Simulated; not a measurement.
# NO on a Al(100) slab cut from the Fm-3m phase: a line through an energy map

Computed with an electronic-structure code (DFT PBE, scalar-relativistic, plane waves, PAW, unless a step's input says otherwise).

### 1 The system as given

The structure is monoclinic, space group Pm (No. 6). Conventional cell: a = 5.714 Å, b = 5.714 Å, c = 22.175 Å, α = 90.00°, β = 90.00°, γ = 90.00°. Al (site symmetry 1) is surrounded by 8 Al at 2.86 to 2.90 Å. Al (site symmetry m) has 12 Al at 2.86 to 2.91 Å as nearest neighbours. Around Al (site symmetry m) lie 12 Al at 2.86 to 2.91 Å and 1 O at 2.97 Å and 1 N at 2.97 Å. Around Al (site symmetry 1) lie 1 N at 1.81 Å. Al (site symmetry 1) has 1 O at 1.81 Å as nearest neighbours.

Structure file:

```
CELL_PARAMETERS angstrom
5.71430 0.00000 0.00000
0.00000 5.71430 0.00000
0.00000 0.00000 22.17502
ATOMIC_POSITIONS crystal
Al 0.25000 0.25000 0.18038
Al 0.25000 0.75000 0.18038
Al 0.75000 0.25000 0.18038
Al 0.75000 0.75000 0.18038
Al 0.00000 0.00000 0.27441
Al 0.00000 0.50000 0.27441
Al 0.50000 0.00000 0.27441
Al 0.50000 0.50000 0.27441
Al 0.25000 0.25000 0.36866
Al 0.25000 0.75000 0.36866
Al 0.75000 0.25000 0.36866
Al 0.75000 0.75000 0.36866
N 0.38371 0.50000 0.40474
O 0.61629 0.50000 0.40474
```

This is the start of the line's first point, built on a substrate relaxed beforehand with the same method.

### 2 What is varied

Atoms count from 1 in the order of the input.

NO lies flat over one site of a rigid substrate while its bond length and height are varied.

First coordinate, distance N13-O14: 8 values from 1.060 to 3.060 Å. Second coordinate, height of the NO axis above the plane of Al9: 8 values from 0.80 to 3.60 Å.

Nothing else is relaxed. Points are written as (first, second).

### 3 Point (1.329 Å, 0.80 Å)

The cell repeats along c, and a dipole correction in the vacuum removes the field between the copies.

input.yaml reads:

```yaml
crystal:
  lattice:
    - [5.7143028096, 0.0, 0.0]
    - [0.0, 5.7143028096, 0.0]
    - [0.0, 0.0, 22.1750227966]
  atoms:
    - { symbol: Al, position: [0.25, 0.25, 0.1803831291] }
    - { symbol: Al, position: [0.25, 0.75, 0.1803831291] }
    - { symbol: Al, position: [0.75, 0.25, 0.1803831291] }
    - { symbol: Al, position: [0.75, 0.75, 0.1803831291] }
    - { symbol: Al, position: [0.0, 0.0, 0.2744094953] }
    - { symbol: Al, position: [0.0, 0.5, 0.2744094953] }
    - { symbol: Al, position: [0.5, 0.0, 0.2744094953] }
    - { symbol: Al, position: [0.5, 0.5, 0.2744094953] }
    - { symbol: Al, position: [0.25, 0.25, 0.3686590481] }
    - { symbol: Al, position: [0.25, 0.75, 0.3686590481] }
    - { symbol: Al, position: [0.75, 0.25, 0.3686590481] }
    - { symbol: Al, position: [0.75, 0.75, 0.3686590481] }
    - { symbol: "N", position: [0.3837128479, 0.5, 0.404735674], spin: 1.0 }
    - { symbol: O, position: [0.6162871521, 0.5, 0.404735674] }
basis:
  ecutwfc: 420
kpoints:
  mp_grid: { grid: [5, 5, 1] }
hamiltonian:
  xc: pbe
scf:
  occupations: { method: gaussian, width: 0.1 }
output:
  forces: true
  eigenvalues: true
  populations: true
  write_density: true
  write_potential: true
  elf: true
  volumetric_format: npy
magnetization:
  spin_polarized: true
efield:
  axis: 3
  dipole_correction: true
  ramp_width: 0.04
```

Started as:

```console
> dft run input.yaml --threads 4 --pin off --max-ram 12288MiB --backend cpu --events-out ev --progress --plain --runs-dir out
```

What time and memory should one allow on 4 threads of Intel Xeon Platinum 8375C at 2.90GHz (Ice Lake), shared host?

About 22 s, with a peak of 1.3 GiB.
